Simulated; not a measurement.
# Zn2In2S5: guest atoms put in, part 2 of 4

Aim: for Zn2In2S5, relax the crystal, test it as a host for Na and test it as a host for Mg.

DFT r2SCAN, scalar-relativistic, plane waves, PAW.

## (3) Coarse relaxation

Contents of input.yaml:

```yaml
crystal:
  lattice:
    - [1.925, 1.1113992682, 15.4233333333]
    - [-1.925, 1.1113992682, 15.4233333333]
    - [0.0, -2.2227985364, 15.4233333333]
  atoms:
    - { symbol: Zn, position: [0.691, 0.691, 0.691] }
    - { symbol: Zn, position: [0.521, 0.521, 0.521] }
    - { symbol: In, position: [0.106, 0.106, 0.106] }
    - { symbol: In, position: [0.921, 0.921, 0.921] }
    - { symbol: S, position: [0.607, 0.607, 0.607] }
    - { symbol: S, position: [0.469, 0.469, 0.469] }
    - { symbol: S, position: [0.744, 0.744, 0.744] }
    - { symbol: S, position: [0.005, 0.005, 0.005] }
    - { symbol: S, position: [0.868, 0.868, 0.868] }
basis:
  ecutwfc: 500
kpoints:
  mp_grid: { grid: [6, 6, 6] }
hamiltonian:
  xc: r2scan
scf:
  occupations: { method: gaussian, width: 0.1 }
output:
  forces: true
  stress: true
  eigenvalues: true
relax:
  adjacent_minimum: "off"
  f_tol: 0.05
  max_steps: 70
  cell: { stress_tol: 0.5 }
```

Launch:

```sh
$ dft run input.yaml --threads 2 --pin off --max-ram 5120MiB --backend cpu --events-out ev --progress --plain --runs-dir out
```

The log of the run:

```text
Warning: RAYON_NUM_THREADS=2 ignored (pool sized by the plan → 2); use --threads N
basis.fft_grid_basis auto: the FFT boxes are laid along the combinations [[1, 0, -1], [0, 1, -1], [0, 0, 1]] of the cell's own vectors, 3.850, 3.850 and 15.583 Å long. The dense box has 30×30×120 points. Along the cell's own vectors, as sized, it would have 120×120×120, 16.00 times as many. Of the 6 symmetry operations that the crystal satisfies within crystal.symmetry.tolerance (time reversal apart; of a slab, those that keep its plane) the dense box along the cell's own vectors carries 6, and the one as laid loses 4 of those. basis.fft_grid_basis: typed keeps the cell's own vectors: state it where this run's energies or levels are differenced outside the engine with another run's, or held beside a run that keeps those vectors.
Engine: dft, aarch64-unknown-linux-gnu
Pseudopotentials: kind: paw
Pseudopotential: Zn, paw, valence charge 12, recommended cutoff 500 eV (meta_gga), Zn.paw
Pseudopotential: In, paw, valence charge 13, recommended cutoff 500 eV (meta_gga), In.paw
Pseudopotential: S, paw, valence charge 6, recommended cutoff 500 eV (meta_gga), S.paw
Functional definition: r2SCAN
  parameter k0 = 0.174
  parameter k1 = 0.065
  parameter a1 = 4.9479
  exchange = r2scan_x(k0 = k0, k1 = k1, a1 = a1)
  correlation = r2scan_c
Crystal: 9 atoms, lattice volume = 197.984 Å³
Basis set: ecut = 500 eV, 4929 PW (Γ), FFT grids on a1−a3, a2−a3, a3, exchange–correlation on 120×120×480 points (64 copies of the dense FFT grid, shifted against one another)
Bands: 49, of which v1, the nominal top of the filled ones, is band 40 counted from 1 (39 counted from 0)
Symmetry: 6 space group operations
Space group: R3m (ITA 160), of the structure as read, at distance tolerance 5.8e-5 Å
k-points: 32 of 216 (time reversal used)
Non-local potential: Zn, projectors of the file, l = 0: 2, l = 1: 2, l = 2: 3, l = 3: 1
Non-local potential: In, projectors of the file, l = 0: 2, l = 1: 2, l = 2: 2, l = 3: 2
Non-local potential: S, projectors of the file, l = 0: 2, l = 1: 2, l = 2: 2
PAW form: soft (Blöchl's): semilocal exchange-correlation on the pseudo side does not see the compensation charge
PAW frozen core: Zn, regenerated for the run's functional (the file was generated under x = pbe(κ = 0.804, μ = 0.2195149727645171), c = pbe(β = 0.06672455060314922))
PAW frozen core: In, regenerated for the run's functional (the file was generated under x = pbe(κ = 0.804, μ = 0.2195149727645171), c = pbe(β = 0.06672455060314922))
PAW frozen core: S, regenerated for the run's functional (the file was generated under x = pbe(κ = 0.804, μ = 0.2195149727645171), c = pbe(β = 0.06672455060314922))
PAW one-centre angular grid: Zn, 590 points (default); XC on 261 of its mesh's 2673 points in the sphere
PAW one-centre angular grid: In, 590 points (default); XC on 289 of its mesh's 2783 points in the sphere
PAW one-centre angular grid: S, 302 points (default); XC on 160 Gauss nodes
Initial density: superposition of atomic densities (neutral atoms: chi_scale 0, normalization atom), corrected by the library's trained network
Initial wavefunctions: pseudopotential atomic-orbital guess
Functional: x = r2scan, c = r2scan; τ floored in thin density (d = 2e-4 eV/Å³)
SCF iter   1: F=—  HF=-22410.649248 eV  |F-HF|=—  |Δ(HF+E_count)|=         —  Δρ=1.27e-2  dr2=4.62e-1  dr2_τ=4.54e-2  ethr=1.77e-3  ⟨swp⟩=7.9  Hψ=7063  notcnv=0
preconditioner: auto → Resta (q_TF=auto, 2.346 Å⁻¹)  ε∞=4.5  [insulator: Δε(μ)=0.250 eV  Ē_g=12.695 eV  σ=0.100 eV  W_gap=0.88  n_scr=52 (ndim 8)  ℏωp=23.6 eV  f_vac=0.033  D(μ)=0.08/eV (n_scr^D=0)  ε∞_Penn≈4.5]
SCF iter   2: F=—  HF=-22410.632212 eV  |F-HF|=—  |Δ(HF+E_count)|=   1.70e-2  Δρ=3.67e-3  dr2=3.32e-2  dr2_τ=1.43e-3  ethr=5.78e-4  ⟨swp⟩=2.0  Hψ=2774  notcnv=0  defer=137
preconditioner: auto → LDOS  [insulator: Δε(μ)=0.371 eV  Ē_g=12.499 eV  σ=0.100 eV  W_gap=0.55  n_scr=52 (ndim 8)  ℏωp=23.6 eV  f_vac=0.033  D(μ)=0.73/eV (n_scr^D=2)  ε∞_Penn≈4.6  β→1.0]
SCF iter   3: F=—  HF=-22410.631605 eV  |F-HF|=—  |Δ(HF+E_count)|=   6.07e-4  Δρ=3.76e-3  dr2=3.40e-2  dr2_τ=4.43e-4  ethr=4.15e-5  ⟨swp⟩=2.0  Hψ=3104  notcnv=0  defer=137
SCF iter   4: F=—  HF=-22410.625910 eV  |F-HF|=—  |Δ(HF+E_count)|=   5.69e-3  Δρ=1.24e-3  dr2=2.49e-2  dr2_τ=2.61e-4  ethr=4.15e-5  ⟨swp⟩=2.1  Hψ=2521  notcnv=0  defer=130
SCF iter   5: F=—  HF=-22410.621919 eV  |F-HF|=—  |Δ(HF+E_count)|=   3.99e-3  Δρ=3.67e-4  dr2=6.45e-4  dr2_τ=1.54e-5  ethr=3.11e-5  ⟨swp⟩=1.9  Hψ=1888  notcnv=0  defer=123
SCF iter   6: F=—  HF=-22410.621882 eV  |F-HF|=—  |Δ(HF+E_count)|=   3.67e-5  Δρ=1.72e-4  dr2=9.96e-5  dr2_τ=1.83e-6  ethr=8.07e-7  ⟨swp⟩=2.0  Hψ=2248  notcnv=0  defer=123
SCF iter   7: F=—  HF=-22410.621711 eV  |F-HF|=—  |Δ(HF+E_count)|=   1.71e-4  Δρ=8.64e-5  dr2=1.58e-5  dr2_τ=6.46e-7  ethr=1.25e-7  ⟨swp⟩=2.0  Hψ=2252  notcnv=0  defer=123
SCF iter   8: F=—  HF=-22410.621720 eV  |F-HF|=—  |Δ(HF+E_count)|=   9.19e-6  Δρ=5.01e-5  dr2=6.69e-6  dr2_τ=1.46e-7  ethr=1.98e-8  ⟨swp⟩=2.0  Hψ=2231  notcnv=0  defer=123
SCF iter   9: F=—  HF=-22410.621722 eV  |F-HF|=—  |Δ(HF+E_count)|=   1.92e-6  Δρ=1.84e-5  dr2=1.17e-6  dr2_τ=2.50e-8  ethr=8.36e-9  ⟨swp⟩=2.0  Hψ=2244  notcnv=0  defer=123
SCF iter  10: F=-22410.621723 eV  HF=-22410.621723 eV  |F-HF|=4.80e-8  |Δ(HF+E_count)|=   1.35e-7  Δρ=5.95e-6  dr2=9.52e-8  dr2_τ=6.05e-9  ethr=1.25e-10  ⟨swp⟩=10.2  Hψ=8246  notcnv=0
SCF 1 converged in 10 iterations: F = -22410.621723 eV  dr2 = 9.52e-8
relax step   1: F+E_penalty+E_count = -22410.62172250 eV  Δ(F+E_penalty+E_count) = +0.000e0 eV  max|allowed force component| = 1.637e0 eV/Å  Δτ_max = 0.0000 Å  P = +2.089 GPa  Ω = 197.984 Å³  (10 SCF iters, dr2 threshold 1.00e-7 eV, accepted)
Crystal: 9 atoms, lattice volume = 200.871 Å³
Basis set: ecut = 500 eV, 5067 PW (Γ), FFT grids on a1−a3, a2−a3, a3, exchange–correlation on 120×120×480 points (64 copies of the dense FFT grid, shifted against one another)
Initial density: handed on by an earlier stage of this run
Initial wavefunctions: those handed on with the density
iter 1 solved again at ethr=4.79e-4 eV; its pass at ethr=3.10e-3 eV (dr2=3.84e-1 eV) is discarded
SCF iter   1: F=—  HF=-22410.556662 eV  |F-HF|=—  |Δ(HF+E_count)|=         —  Δρ=1.10e-2  dr2=3.89e-1  dr2_τ=8.04e-1  ethr=4.79e-4  ⟨swp⟩=1.0  Hψ=7804  notcnv=0
preconditioner: auto → LDOS  [insulator: Δε(μ)=0.357 eV  Ē_g=12.362 eV  σ=0.100 eV  W_gap=0.54  n_scr=52 (ndim 8)  ℏωp=23.4 eV  f_vac=0.031  D(μ)=0.71/eV (n_scr^D=2)  ε∞_Penn≈4.6  β→1.0]
SCF iter   2: F=—  HF=-22411.382134 eV  |F-HF|=—  |Δ(HF+E_count)|=   8.25e-1  Δρ=1.23e-2  dr2=2.20e0  dr2_τ=1.91e-2  ethr=4.79e-4  ⟨swp⟩=4.2  Hψ=5203  notcnv=0  defer=70  recentre
preconditioner: auto → Resta (q_TF=auto, 2.340 Å⁻¹)  ε∞=4.5  [insulator: Δε(μ)=0.544 eV  Ē_g=12.456 eV  σ=0.100 eV  W_gap=1.00  n_scr=52 (ndim 8)  ℏωp=23.4 eV  f_vac=0.030  D(μ)=0.00/eV (n_scr^D=0)  ε∞_Penn≈4.5  β→0.5]
SCF iter   3: F=—  HF=-22410.988654 eV  |F-HF|=—  |Δ(HF+E_count)|=   3.93e-1  Δρ=4.66e-3  dr2=2.62e-2  dr2_τ=6.54e-4  ethr=4.79e-4  ⟨swp⟩=3.0  Hψ=3380  notcnv=0  defer=133
SCF iter   4: F=—  HF=-22410.992100 eV  |F-HF|=—  |Δ(HF+E_count)|=   3.45e-3  Δρ=1.83e-3  dr2=5.82e-3  dr2_τ=2.47e-4  ethr=3.28e-5  ⟨swp⟩=2.4  Hψ=2506  notcnv=0  defer=133
SCF iter   5: F=—  HF=-22410.993555 eV  |F-HF|=—  |Δ(HF+E_count)|=   1.46e-3  Δρ=6.64e-4  dr2=6.63e-4  dr2_τ=3.29e-5  ethr=7.28e-6  ⟨swp⟩=2.0  Hψ=2237  notcnv=0  defer=133
SCF iter   6: F=—  HF=-22410.993216 eV  |F-HF|=—  |Δ(HF+E_count)|=   3.39e-4  Δρ=2.92e-4  dr2=1.42e-4  dr2_τ=4.15e-6  ethr=8.29e-7  ⟨swp⟩=2.0  Hψ=2237  notcnv=0  defer=133
SCF iter   7: F=—  HF=-22410.993216 eV  |F-HF|=—  |Δ(HF+E_count)|=   4.36e-7  Δρ=9.98e-5  dr2=2.77e-5  dr2_τ=6.92e-7  ethr=1.78e-7  ⟨swp⟩=2.0  Hψ=2219  notcnv=0  defer=133
SCF iter   8: F=—  HF=-22410.993227 eV  |F-HF|=—  |Δ(HF+E_count)|=   1.11e-5  Δρ=3.53e-5  dr2=3.79e-6  dr2_τ=1.13e-7  ethr=3.47e-8  ⟨swp⟩=2.0  Hψ=2323  notcnv=0  defer=133
SCF iter   9: F=-22410.993228 eV  HF=-22410.993228 eV  |F-HF|=4.40e-7  |Δ(HF+E_count)|=   9.21e-7  Δρ=1.45e-5  dr2=7.27e-7  dr2_τ=1.42e-8  ethr=1.12e-9  ⟨swp⟩=13.1  Hψ=8159  notcnv=0
SCF 2 converged in 9 iterations: F = -22410.993228 eV  dr2 = 7.27e-7
relax step   2: F+E_penalty+E_count = -22410.99322777 eV  Δ(F+E_penalty+E_count) = -3.715e-1 eV  max|allowed force component| = 8.806e-1 eV/Å  Δτ_max = 0.1943 Å  P = -0.634 GPa  Ω = 200.871 Å³  energy of the carried Pulay correction = -4.667e-4 eV  (9 SCF iters, dr2 threshold 9.00e-7 eV, accepted)
Crystal: 9 atoms, lattice volume = 196.681 Å³
Basis set: ecut = 500 eV, 4981 PW (Γ), FFT grids on a1−a3, a2−a3, a3, exchange–correlation on 120×120×480 points (64 copies of the dense FFT grid, shifted against one another)
iter 1 solved again at ethr=3.23e-4 eV; its pass at ethr=3.10e-3 eV (dr2=2.58e-1 eV) is discarded
SCF iter   1: F=—  HF=-22410.574004 eV  |F-HF|=—  |Δ(HF+E_count)|=         —  Δρ=1.11e-2  dr2=2.65e-1  dr2_τ=8.24e-1  ethr=3.23e-4  ⟨swp⟩=1.2  Hψ=8229  notcnv=0
preconditioner: auto → Resta (q_TF=auto, 2.348 Å⁻¹)  ε∞=4.6  [insulator: Δε(μ)=0.282 eV  Ē_g=12.469 eV  σ=0.100 eV  W_gap=0.92  n_scr=52 (ndim 8)  ℏωp=23.7 eV  f_vac=0.026  D(μ)=0.05/eV (n_scr^D=0)  ε∞_Penn≈4.6]
SCF iter   2: F=—  HF=-22411.053543 eV  |F-HF|=—  |Δ(HF+E_count)|=   4.80e-1  Δρ=5.35e-3  dr2=3.42e-2  dr2_τ=2.10e-3  ethr=3.23e-4  ⟨swp⟩=3.4  Hψ=3436  notcnv=0
SCF iter   3: F=—  HF=-22411.057917 eV  |F-HF|=—  |Δ(HF+E_count)|=   4.37e-3  Δρ=2.26e-3  dr2=7.69e-3  dr2_τ=1.84e-4  ethr=4.27e-5  ⟨swp⟩=2.0  Hψ=3104  notcnv=0
SCF iter   4: F=—  HF=-22411.060147 eV  |F-HF|=—  |Δ(HF+E_count)|=   2.23e-3  Δρ=5.68e-4  dr2=8.64e-4  dr2_τ=3.26e-5  ethr=9.61e-6  ⟨swp⟩=2.0  Hψ=2228  notcnv=0
SCF iter   5: F=—  HF=-22411.060049 eV  |F-HF|=—  |Δ(HF+E_count)|=   9.80e-5  Δρ=3.37e-4  dr2=1.59e-4  dr2_τ=4.57e-6  ethr=1.08e-6  ⟨swp⟩=2.3  Hψ=2666  notcnv=0
SCF iter   6: F=—  HF=-22411.059998 eV  |F-HF|=—  |Δ(HF+E_count)|=   5.12e-5  Δρ=1.20e-4  dr2=2.52e-5  dr2_τ=1.06e-6  ethr=1.99e-7  ⟨swp⟩=3.0  Hψ=2357  notcnv=0
SCF iter   7: F=—  HF=-22411.060002 eV  |F-HF|=—  |Δ(HF+E_count)|=   4.14e-6  Δρ=3.32e-5  dr2=3.12e-6  dr2_τ=7.01e-8  ethr=3.15e-8  ⟨swp⟩=2.0  Hψ=2699  notcnv=0  defer=1
SCF iter   8: F=-22411.060004 eV  HF=-22411.060004 eV  |F-HF|=4.74e-8  |Δ(HF+E_count)|=   1.94e-6  Δρ=9.81e-6  dr2=2.82e-7  dr2_τ=1.27e-8  ethr=1.12e-9  ⟨swp⟩=12.2  Hψ=9103  notcnv=0
SCF 3 converged in 8 iterations: F = -22411.060004 eV  dr2 = 2.82e-7
relax step   3: F+E_penalty+E_count = -22411.06000413 eV  Δ(F+E_penalty+E_count) = -6.678e-2 eV  max|allowed force component| = 3.683e-1 eV/Å  Δτ_max = 0.1905 Å  P = +0.077 GPa  Ω = 196.681 Å³  energy of the carried Pulay correction = +2.129e-4 eV  (8 SCF iters, dr2 threshold 9.00e-7 eV, accepted)
[... 12 lines left out ...]
relax step   4: F+E_penalty+E_count = -22411.09759116 eV  Δ(F+E_penalty+E_count) = -3.759e-2 eV  max|allowed force component| = 1.073e-1 eV/Å  Δτ_max = 0.1247 Å  P = +0.204 GPa  Ω = 198.573 Å³  energy of the carried Pulay correction = -9.579e-5 eV  (7 SCF iters, dr2 threshold 9.00e-7 eV, accepted)
[... 11 lines left out ...]
relax step   5: F+E_penalty+E_count = -22411.10001459 eV  Δ(F+E_penalty+E_count) = -2.423e-3 eV  max|allowed force component| = 5.729e-2 eV/Å  Δτ_max = 0.0089 Å  P = +0.024 GPa  Ω = 199.046 Å³  energy of the carried Pulay correction = -1.724e-4 eV  (6 SCF iters, dr2 threshold 8.13e-7 eV, accepted)
[... 10 lines left out ...]
relax step   6: F+E_penalty+E_count = -22411.09999391 eV  Δ(F+E_penalty+E_count) = +2.069e-5 eV  max|allowed force component| = 5.801e-2 eV/Å  Δτ_max = 0.0063 Å  P = +0.018 GPa  Ω = 199.157 Å³  energy of the carried Pulay correction = -1.904e-4 eV  (6 SCF iters, dr2 threshold 2.05e-7 eV, rejected (line search))
[... 11 lines left out ...]
relax step   7: F+E_penalty+E_count = -22411.10017574 eV  Δ(F+E_penalty+E_count) = -1.611e-4 eV  max|allowed force component| = 1.215e-2 eV/Å  Δτ_max = 0.0032 Å  P = +0.015 GPa  Ω = 199.130 Å³  energy of the carried Pulay correction = -1.860e-4 eV  (7 SCF iters, accepted)
Initial wavefunctions: pseudopotential atomic-orbital guess (no wavefunctions were taken with the density)
iter 1 solved again at ethr=3.24e-7 eV; its pass at ethr=3.10e-3 eV (dr2=2.59e-4 eV) is discarded
SCF iter   1: F=—  HF=-22411.100527 eV  |F-HF|=—  |Δ(HF+E_count)|=         —  Δρ=6.12e-5  dr2=1.90e-7  dr2_τ=2.70e-7  ethr=3.24e-7  ⟨swp⟩=3.1  Hψ=10802  notcnv=0
eigensolver tolerance schedule: the retry pair's looser diagonalisation over-reported the residual by 1364.57 of it (diagonalisation noise at 0.17 of the residual, at the tolerance the schedule requests for it); recorded, not acted on — ethr = c·dr2/N_el stays at c = 1.0e-1
preconditioner: auto → Resta (q_TF=auto, 2.344 Å⁻¹)  ε∞=4.6  [insulator: Δε(μ)=0.280 eV  Ē_g=12.470 eV  σ=0.100 eV  W_gap=0.92  n_scr=52 (ndim 8)  ℏωp=23.5 eV  f_vac=0.030  D(μ)=0.05/eV (n_scr^D=0)  ε∞_Penn≈4.6]
SCF iter   2: F=—  HF=-22411.100407 eV  |F-HF|=—  |Δ(HF+E_count)|=   1.20e-4  Δρ=3.12e-5  dr2=7.11e-8  dr2_τ=5.02e-7  ethr=2.37e-10  ⟨swp⟩=2.9  Hψ=3052  notcnv=0
SCF iter   3: F=—  HF=-22411.100418 eV  |F-HF|=—  |Δ(HF+E_count)|=   1.12e-5  Δρ=4.73e-6  dr2=1.15e-8  dr2_τ=6.89e-9  ethr=8.89e-11  ⟨swp⟩=2.0  Hψ=2600  notcnv=0
SCF iter   4: F=-22411.100418 eV  HF=-22411.100418 eV  |F-HF|=1.92e-9  |Δ(HF+E_count)|=   1.60e-7  Δρ=5.11e-7  dr2=3.16e-10  dr2_τ=4.11e-11  ethr=1.12e-11  ⟨swp⟩=7.2  Hψ=6231  notcnv=0
SCF 8 converged in 4 iterations: F = -22411.100418 eV  dr2 = 3.16e-10
relax step   8: F+E_penalty+E_count = -22411.10041818 eV  Δ(F+E_penalty+E_count) = -2.424e-4 eV  max|allowed force component| = 1.216e-2 eV/Å  Δτ_max = 0.0000 Å  P = +0.016 GPa  Ω = 199.130 Å³  stress off target by 2.33e-2 GPa  SCF on the basis re-selected at this cell (its energy is not comparable with the rows above)  (4 SCF iters)
basis re-selected at this cell: Δ(F+E_penalty+E_count) = -2.424e-4 eV, ΔP = +0.001 GPa vs the last step (what re-selecting the basis moved, of the pressure what is left beyond the Pulay correction that the steps carried, after the strain that the cell walked since its last selection, with what the two solves' SCF thresholds leave and, on support functions, any second-order correction that the steps lacked; it is no measure of the basis error at this ecutwfc). This SCF's stress stands 2.33e-2 GPa from its target on what of the cell is left free (relax.cell.stress_tol is 5.00e-1 GPa) and its largest allowed force component is 1.22e-2 eV/Å (relax.f_tol is 5.00e-2 eV/Å): within both
SCF converged after 4 iterations
Free energy (F): -22411.100418 eV
Harris-Foulkes:  -22411.100418 eV  (|F-HF|=1.92e-9)
Internal energy: -22411.100182 eV  (E = F + TS)
E sigma→0 (E₀):  -22411.100300 eV
Entropy (-TS):   -0.000236 eV (-0.026 meV/atom)
Fermi energy:    6.987384 eV
--- Per-component energies (eV) ---
  E_band       = -152.846141
  E_kinetic    = 1279.887951
  E_local      = -7275.579782  (includes V_loc(G=0)·N_el)
  E_nonlocal   = 2118.254766
  E_hartree    = 2976.945346
  E_xc         = -1105.190418
  E_vxc        = -788.016587  (∫ρ·V_xc dr)
  E_paw        = -15124.068512  (= ΣΔE_a)
  E_vpaw       = -1483.315699  (= ΣTr[D̂ρ^β])
  E_aug_tail   = -0.000093  (compensation charges beyond the density's cutoff)
  E_vtau       = 42.033440  (kinetic-family band-sum trace: ∫τ·v_τ [+ j·A + Jᵃ·Aᵃ] dr)
  E_ewald      = -5282.366461
  E_core_change = 1.017020  (= ΣΔE_core)
  E_smearing   = -0.000236  (= −TS)
  E_closure    = 0.000000  (closes the sum)
  Σ components = -22411.100418   (vs F -22411.100418, Δ=0.00e0)
--- Forces (eV/Å), atoms counted from 1 ---
  atom   1  Zn     0.00000000    -0.00000000    -0.00430871
  atom   2  Zn     0.00000000    -0.00000000    -0.00915560
  atom   3  In     0.00000000     0.00000000    -0.00148410
  atom   4  In     0.00000000     0.00000000    -0.00100656
  atom   5  S      0.00000000    -0.00000000     0.00210686
  atom   6  S      0.00000000     0.00000000     0.01215882
  atom   7  S      0.00000000    -0.00000000     0.00564404
  atom   8  S      0.00000000     0.00000000    -0.00011794
  atom   9  S      0.00000000     0.00000000    -0.00385001
  max |Σ_I F_I| component: 1.32e-5 eV/Å
--- Stress (GPa, compression-positive) ---
        0.023278       0.000000       0.000000
        0.000000       0.023278       0.000000
        0.000000       0.000000       0.000113
  P = ⅓ Tr σ = 0.0156 GPa (0.156 kbar)
--- Band table (eV; the first three rows and the last of 32) ---
  k-point 0: bands = ["-10.0531", "-9.8102", "-9.8102", "-9.6000", "-9.6000", "-8.8367", "-8.3045", "-8.3045", "-8.2827", "-8.1508", "-8.1508", "-7.9325", "-7.3910", "-6.3410", "-5.5925", "-1.3879", "-1.3836", "-1.3836", "-1.0025", "-1.0025", "-0.2664", "0.6329", "0.6329", "0.8710", "1.0821", "1.0821", "1.3301", "3.1961", "3.5147", "3.5147", "3.8106", "4.1170", "4.1170", "5.1832", "5.1832", "5.4696", "5.4696", "6.0446", "6.8108", "6.8108", "7.0910", "8.1839", "9.1933", "10.0786", "10.6145", "10.9901", "10.9901", "11.0874", "12.0547"]
  k-point 1: bands = ["-10.1114", "-9.8485", "-9.7843", "-9.6182", "-9.5972", "-8.5266", "-8.4421", "-8.2847", "-8.2300", "-8.1690", "-8.1469", "-7.7581", "-7.2172", "-6.0807", "-5.4443", "-1.3792", "-1.3478", "-1.3303", "-1.0196", "-0.9995", "-0.1565", "0.6410", "0.6854", "0.8561", "1.0474", "1.0836", "1.3616", "2.2856", "2.7705", "3.1838", "3.2510", "3.8407", "3.8479", "4.1890", "4.6862", "4.7412", "5.5772", "5.6523", "6.2371", "6.4790", "7.8970", "9.0065", "9.5687", "10.0980", "10.8662", "11.3028", "11.4656", "11.5331", "11.8930"]
  k-point 2: bands = ["-10.2470", "-9.8359", "-9.7407", "-9.6426", "-9.5820", "-8.6704", "-8.2590", "-8.2064", "-8.1454", "-8.1237", "-7.9292", "-7.3330", "-6.7531", "-5.6128", "-5.1374", "-1.3534", "-1.2826", "-1.1861", "-1.0452", "-0.9797", "-0.4322", "0.5288", "0.7533", "0.7883", "0.9554", "1.0232", "1.0999", "1.1834", "1.7440", "2.5281", "2.6214", "2.9600", "3.3359", "3.3403", "4.0656", "4.0659", "4.8187", "5.4470", "5.9523", "6.1354", "7.9982", "8.5960", "9.1492", "9.8730", "10.6610", "11.4676", "11.8488", "11.9119", "12.5627"]
  k-point 31: bands = ["-10.0531", "-9.8102", "-9.8102", "-9.6000", "-9.6000", "-8.8363", "-8.3045", "-8.3045", "-8.2830", "-8.1508", "-8.1508", "-7.9356", "-7.3842", "-6.3499", "-5.5868", "-1.3854", "-1.3836", "-1.3836", "-1.0025", "-1.0025", "-0.2611", "0.6329", "0.6329", "0.6835", "1.0821", "1.0821", "1.7547", "2.5977", "3.5148", "3.5148", "4.1167", "4.1167", "4.3956", "5.1845", "5.1845", "5.4685", "5.4685", "5.5894", "6.8109", "6.8109", "7.4610", "8.1105", "9.0971", "10.2085", "10.3324", "10.9926", "10.9926", "11.2741", "12.0409"]
--- Relaxed structure (7 steps of the walk, 6 accepted, 1 SCFs on fresh bases) ---
  F+E_penalty+E_count = -22411.10041818 eV   max|allowed force component| = 1.216e-2 eV/Å   (the final SCF, on the basis selected at the relaxed cell)
  cell:  # Å, volume = 199.1297 Å³
    - [1.9410577042365844, 1.120670188053586, 15.25697431025792]
    - [-1.9410577042365844, 1.120670188053586, 15.25697431025792]
    - [4.273200273848022e-33, -2.241340376107176, 15.25697431025792]
  atoms:
    - { symbol: Zn, position: [0.6870153598958766, 0.6870153598958766, 0.6870153598958767] }
    - { symbol: Zn, position: [0.5175617439401815, 0.5175617439401815, 0.5175617439401815] }
    - { symbol: In, position: [0.10287883827397051, 0.10287883827397051, 0.10287883827397054] }
    - { symbol: In, position: [0.9243469232284611, 0.9243469232284611, 0.9243469232284612] }
    - { symbol: S, position: [0.61319052829357, 0.61319052829357, 0.6131905282935701] }
    - { symbol: S, position: [0.4688184341489479, 0.4688184341489479, 0.46881843414894797] }
    - { symbol: S, position: [0.7414501257978265, 0.7414501257978265, 0.7414501257978267] }
    - { symbol: S, position: [0.006923259996474566, 0.006923259996474566, 0.006923259996474565] }
    - { symbol: S, position: [0.8698147864246915, 0.8698147864246915, 0.8698147864246917] }
```

It took 4.1 min on 2 threads of Arm Neoverse V2, shared host; peak memory 0.99 GiB.

Relaxation path:

| step | energy from step 1 (eV/cell) | largest force component (eV/Å) | pressure (GPa) | volume (Å³) |
| --- | --- | --- | --- | --- |
| 1 | 0.0000 | 1.6371 | 2.09 | 197.98 |
| 2 | -0.3715 | 0.8806 | -0.63 | 200.87 |
| 3 | -0.4383 | 0.3683 | 0.08 | 196.68 |
| 4 | -0.4759 | 0.1073 | 0.20 | 198.57 |
| 5 | -0.4783 | 0.0573 | 0.02 | 199.05 |
| 6 | -0.4783 | 0.0580 | 0.02 | 199.16 |
| 7 | -0.4785 | 0.0121 | 0.01 | 199.13 |
| 8 | -0.4787 | 0.0122 | 0.02 | 199.13 |

Step 1 is the start. Step 8 repeats the geometry before it on a plane-wave basis chosen anew for that cell, so its energy need not be comparable with the rows above. Step 6 was tried and not accepted.

Lengths and angles in the start's conventional setting:

|  | before | after | change |
| --- | --- | --- | --- |
| a (Å) | 3.850 | 3.882 | +0.8 % |
| b (Å) | 3.850 | 3.882 | +0.8 % |
| c (Å) | 46.270 | 45.771 | -1.1 % |
| volume (Å³/atom) | 22.00 | 22.13 | +0.6 % |
| shortest distance (Å) | 2.311 | 2.231 | -3.5 % |
| space group (0.01 Å) | R3m | R3m | same |

Forces and stress were held to the start's 6 operations: a distortion of lower symmetry was not tested.

(Continued in part 3 of 4.)
